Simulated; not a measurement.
# Te(CCH)2 (C₄H₂Te): one molecule under many settings

How do the results and run time of Te(CCH)2 (C₄H₂Te) respond when the settings are drawn wide?

Computed with an electronic-structure code, Gaussian basis. Level: the settings change from run to run.

1 further run of the same task is left out (set aside as unsound or not needed).

### 1 The geometry

An earlier PBE-D4/def2-SVP relaxation fixed the geometry. Te takes a core potential in def2 sets; no spin-orbit term is included.

7 atoms, charge 0, spin multiplicity 1.

Atoms are counted from 1 here; the program's logs count them from 0.

Bond lengths: Te1–C2 2.049 Å, Te1–C5 2.049 Å, C2–C3 1.228 Å, C3–H4 1.082 Å, C5–C6 1.228 Å, C6–H7 1.082 Å. Angles: C2–Te1–C5 97.0°, Te1–C2–C3 175.4°, C2–C3–H4 179.0°, Te1–C5–C6 175.4°, C5–C6–H7 179.0°.

### 2 wB97X-V/def2-mTZVPP

Options: atoms shaken by 0.03 Å, a grid of angular degree 23, high accuracy.

File in.yaml:

```yaml
crystal:
  periodic: [false, false, false]
  atoms:
    - {symbol: Te, position_ang: [0.105564, 0.039962, -1.719297]}
    - {symbol: C, position_ang: [1.548473, -0.043430, -0.318412]}
    - {symbol: C, position_ang: [2.456720, 0.007475, 0.466987]}
    - {symbol: H, position_ang: [3.287415, -0.115919, 1.228176]}
    - {symbol: C, position_ang: [-1.511387, 0.005526, -0.534038]}
    - {symbol: C, position_ang: [-2.509008, 0.085881, 0.146270]}
    - {symbol: H, position_ang: [-3.418350, 0.067590, 0.770320]}
basis:
  gaussian: {orbitals: def2-mTZVPP, final_grid: {core_spheres: 8, valence_spheres: 7, degree: 23}}
hamiltonian: {xc: {name: wB97X-V}}
accuracy: high
```

Started as:

```sh
$ dft run in.yaml --threads 2 --pin off --events-out ev --progress --plain --max-ram 4352MiB
```

Log:

```text
Functional definition: wB97X-V
  name "wB97X-V"
  cite "Mardirossian & Head-Gordon, Phys. Chem. Chem. Phys. 16, 9904 (2014) doi:10.1039/C3CP54374A"
  cite "Becke, J. Chem. Phys. 107, 8554 (1997) doi:10.1063/1.475007"
  cite "Vydrov & Van Voorhis, J. Chem. Phys. 133, 244103 (2010) doi:10.1063/1.3521275"
  parameter omega = 0.3/bohr
  parameter cx = 0.167
  parameter cx1 = 0.603
  parameter cx2 = 1.194
  parameter css0 = 0.556
  parameter css1 = -0.257
  parameter cos0 = 1.219
  parameter cos1 = -1.850
  parameter b = 6.0
  parameter c = 0.01
  exchange = spin_sum(e_x_unif_sr(omega)*poly(b97_u_x, 1 - cx, cx1, cx2)) + cx*exact_x_sr(omega) + exact_x_lr(omega)
  correlation = spin_sum(e_c_pw_same_spin*poly(b97_u_same, css0, css1))
      + integral(e_c_pw_opposite_spin*poly(b97_u_opposite, cos0, cos1)) + vv10(b, c)
2444 factors; integrals over basis functions are off by at most 1.7e-8 eV
451 factors; integrals over basis functions are off by at most 2.1e-9 eV
mean field evaluation 1: about -11462.9240 eV, gradient 4.7e1 eV
mean field evaluation 2: about -11465.3294 eV, gradient 3.5e1 eV
mean field evaluation 4: about -11468.2077 eV, gradient 3.1e0 eV
mean field evaluation 8: about -11468.3944 eV, gradient 1.4e-1 eV
mean field evaluation 16: about -11468.3946 eV, gradient 3.2e-4 eV
mean field -11468.39456845 eV, -421.4557268337 hartree, gradient 9.0e-8 eV, S^2 0.000000; 0 other end points of the search recorded, 0 dependent functions left out
reference -11468.39456828 eV, -421.4557268271 hartree; 25, 25 occupied and 97, 97 virtual orbitals, 2444 factors
Total energy: -11468.39456828 eV, -421.4557268271 hartree
```

Wall time 26 s (2 threads of Arm Neoverse V2, shared host).

### 3 revPBE/def2-mTZVPP

Options: multiplicity 3, a grid of angular degree 23.

File in.yaml:

```yaml
crystal:
  periodic: [false, false, false]
  atoms:
    - {symbol: Te, position_ang: [0.098271, 0.019995, -1.771917]}
    - {symbol: C, position_ang: [1.554870, -0.029519, -0.332084]}
    - {symbol: C, position_ang: [2.494388, -0.059944, 0.458183]}
    - {symbol: H, position_ang: [3.309594, -0.086191, 1.168845]}
    - {symbol: C, position_ang: [-1.508617, 0.038953, -0.501170]}
    - {symbol: C, position_ang: [-2.529834, 0.052616, 0.180792]}
    - {symbol: H, position_ang: [-3.418663, 0.064090, 0.797351]}
basis:
  gaussian: {orbitals: def2-mTZVPP, final_grid: {core_spheres: 8, valence_spheres: 7, degree: 23}}
magnetization: {spin_polarized: true, initial_magnetization: 2}
hamiltonian: {xc: {name: revPBE}}
```

Same command.

Log:

```text
Functional definition: revPBE
  name "revPBE"
  cite "Zhang & Yang, Phys. Rev. Lett. 80, 890 (1998) doi:10.1103/PhysRevLett.80.890"
  cite "Perdew, Burke & Ernzerhof, Phys. Rev. Lett. 77, 3865 (1996) doi:10.1103/PhysRevLett.77.3865"
  parameter kappa = 1.245
  parameter beta = 0.06672455060314922
  exchange = pbe_x(kappa = kappa, mu = beta*pi^2/3)
  correlation = pbe_c(beta = beta)
1212 factors; their error is unknown
mean field evaluation 1: about -11440.8417 eV, gradient 6.7e1 eV
mean field evaluation 2: about -11215.9724 eV, gradient 1.8e2 eV
mean field evaluation 4: about -11459.6188 eV, gradient 3.8e1 eV
mean field evaluation 8: about -11467.8505 eV, gradient 2.1e-1 eV
mean field evaluation 16: about -11467.7206 eV, gradient 3.3e-3 eV
mean field evaluation 32: about -11464.5318 eV, gradient 9.1e0 eV
mean field -11467.72059415 eV, -421.4309587348 hartree, gradient 3.1e-5 eV, S^2 2.006184; 5 other end points of the search recorded, 0 dependent functions left out
reference -11467.72064035 eV, -421.4309604326 hartree; 26, 24 occupied and 96, 98 virtual orbitals, 1212 factors
Total energy: -11467.72064035 eV, -421.4309604326 hartree
```

Run time: 4.6 s. Hardware: 2 threads of Arm Neoverse V2, shared host.

⟨S²⟩ 2.006.

### 4 PBE0/x2c-TZVPPall

This run has finite nuclei.

Changes to in.yaml since step 3:

```diff
@@ -11,4 +11,4 @@
 basis:
-  gaussian: {orbitals: def2-mTZVPP, final_grid: {core_spheres: 8, valence_spheres: 7, degree: 23}}
-magnetization: {spin_polarized: true, initial_magnetization: 2}
-hamiltonian: {xc: {name: revPBE}}
+  gaussian: {orbitals: x2c-TZVPPall, nuclear_model: gaussian}
+hamiltonian: {xc: {name: PBE0}}
+scf: {omitted_lower_state_checks: [starts]}
```

Same command.

Log, cut to the lines that bear on the results:

```text
Functional definition: PBE0
  name "PBE0"
  cite "Adamo & Barone, J. Chem. Phys. 110, 6158 (1999) doi:10.1063/1.478522"
  cite "Perdew, Burke & Ernzerhof, Phys. Rev. Lett. 77, 3865 (1996) doi:10.1103/PhysRevLett.77.3865"
  parent pbe
[...]
1441 factors; their error is unknown
[...]
mean field -189031.02580044 eV, -6946.7620683349 hartree, gradient 3.9e-5 eV, S^2 0.000000; 0 other end points of the search recorded, 0 dependent functions left out
reference -189031.02582875 eV, -6946.7620693752 hartree; 39, 39 occupied and 173, 173 virtual orbitals, 1441 factors
Total energy: -189031.02582875 eV, -6946.7620693752 hartree
Relativity: scalar
Checks for a lower state left out: starts
```

Run time: 4.3 s. Hardware: 2 threads of Arm Neoverse V2, shared host.

### 5 MP2/def2-TZVPP

Options: atoms shaken by 0.03 Å, density fitting with def2-universal-jkfit, correlated electrons set to outside_noble_gas.

File in.yaml:

```yaml
crystal:
  periodic: [false, false, false]
  atoms:
    - {symbol: Te, position_ang: [0.145103, 0.048309, -1.742907]}
    - {symbol: C, position_ang: [1.532667, -0.032072, -0.357866]}
    - {symbol: C, position_ang: [2.472236, -0.082066, 0.469629]}
    - {symbol: H, position_ang: [3.351698, -0.095561, 1.175293]}
    - {symbol: C, position_ang: [-1.507451, 0.077710, -0.497382]}
    - {symbol: C, position_ang: [-2.576603, 0.084577, 0.159114]}
    - {symbol: H, position_ang: [-3.352409, 0.065278, 0.846052]}
basis:
  gaussian: {orbitals: def2-TZVPP, fitting: {mean_field: def2-universal-jkfit}}
hamiltonian: {xc: {name: HF}}
correlation: {method: mp2, electrons: outside_noble_gas}
scf: {omitted_lower_state_checks: [starts]}
output: {forces: true}
```

Launched as before.

Log, cut to the lines that bear on the results:

```text
Functional definition: HF
  name "HF"
  cite "Fock, Z. Phys. 61, 126 (1930) doi:10.1007/BF01340294"
  parent pbe
[...]
554 factors; integrals over basis functions are off by at most 8.6e-1 eV
[...]
mean field -11415.60339587 eV, -419.5156870244 hartree, gradient 1.4e-6 eV, S^2 0.000000; 0 other end points of the search recorded, 0 dependent functions left out; unrestricted orbitals would lower it
13 core orbitals not correlated: weight in the atoms' cores, before any rotation towards them, 0.999 or more for the frozen orbitals, at most 0.000 for the correlated occupied ones
reference -11415.60339587 eV, -419.5156870244 hartree; 12, 12 occupied and 177, 177 virtual orbitals, 554 factors
second order -20.18587013 eV of doubles, -0.00000000 eV of singles
[...]
Total energy: -11435.78926600 eV, -420.2575040691 hartree
Atom 0 at     0.145103     0.048309    -1.742907 Å, force    -1.613465     0.077915    -0.853989 eV/Å
Atom 1 at     1.532667    -0.032072    -0.357866 Å, force     2.877785    -0.162616     2.914061 eV/Å
Atom 2 at     2.472236    -0.082066     0.469629 Å, force    -0.179714     0.115916    -0.471119 eV/Å
Atom 3 at     3.351698    -0.095561     1.175293 Å, force    -1.718902    -0.002829    -1.291196 eV/Å
Atom 4 at    -1.507451     0.077710    -0.497382 Å, force    -1.770591    -0.006616     1.034225 eV/Å
Atom 5 at    -2.576603     0.084577     0.159114 Å, force     3.457394    -0.035094    -1.982848 eV/Å
Atom 6 at    -3.352409     0.065278     0.846052 Å, force    -1.052508     0.013325     0.650867 eV/Å
Dipole moment:     0.099877    -0.003532     0.014046 e Å
Checks for a lower state left out: starts
```

Run time: 4.1 s. Hardware: 2 threads of Arm Neoverse V2, shared host.

Largest force 4.099 eV/Å, dipole 0.48 D.

### 6 The runs in one table

```csv
level,charge,multiplicity,geometry,functions,energy (eV),time
wB97X-V/def2-mTZVPP,0,1,shaken,122,-11468.395,26 s
revPBE/def2-mTZVPP,0,3,relaxed,122,-11467.721,4.6 s
PBE0/x2c-TZVPPall,0,1,relaxed,212,-189031.026,4.3 s
MP2/def2-TZVPP,0,1,shaken,202,-11435.789,4.1 s
```

### 7 What came out

| quantity | value |
| --- | --- |
| runs | 4 |
| quickest | MP2/def2-TZVPP, 4.1 s |
| slowest | wB97X-V/def2-mTZVPP, 26 s |

**Reading.** The runs differ in state or geometry as well as level, so their energies can't be set against each other. wB97X-V/def2-mTZVPP took 6 times as long as MP2/def2-TZVPP. The jobs differ in tasks and options as well as level.
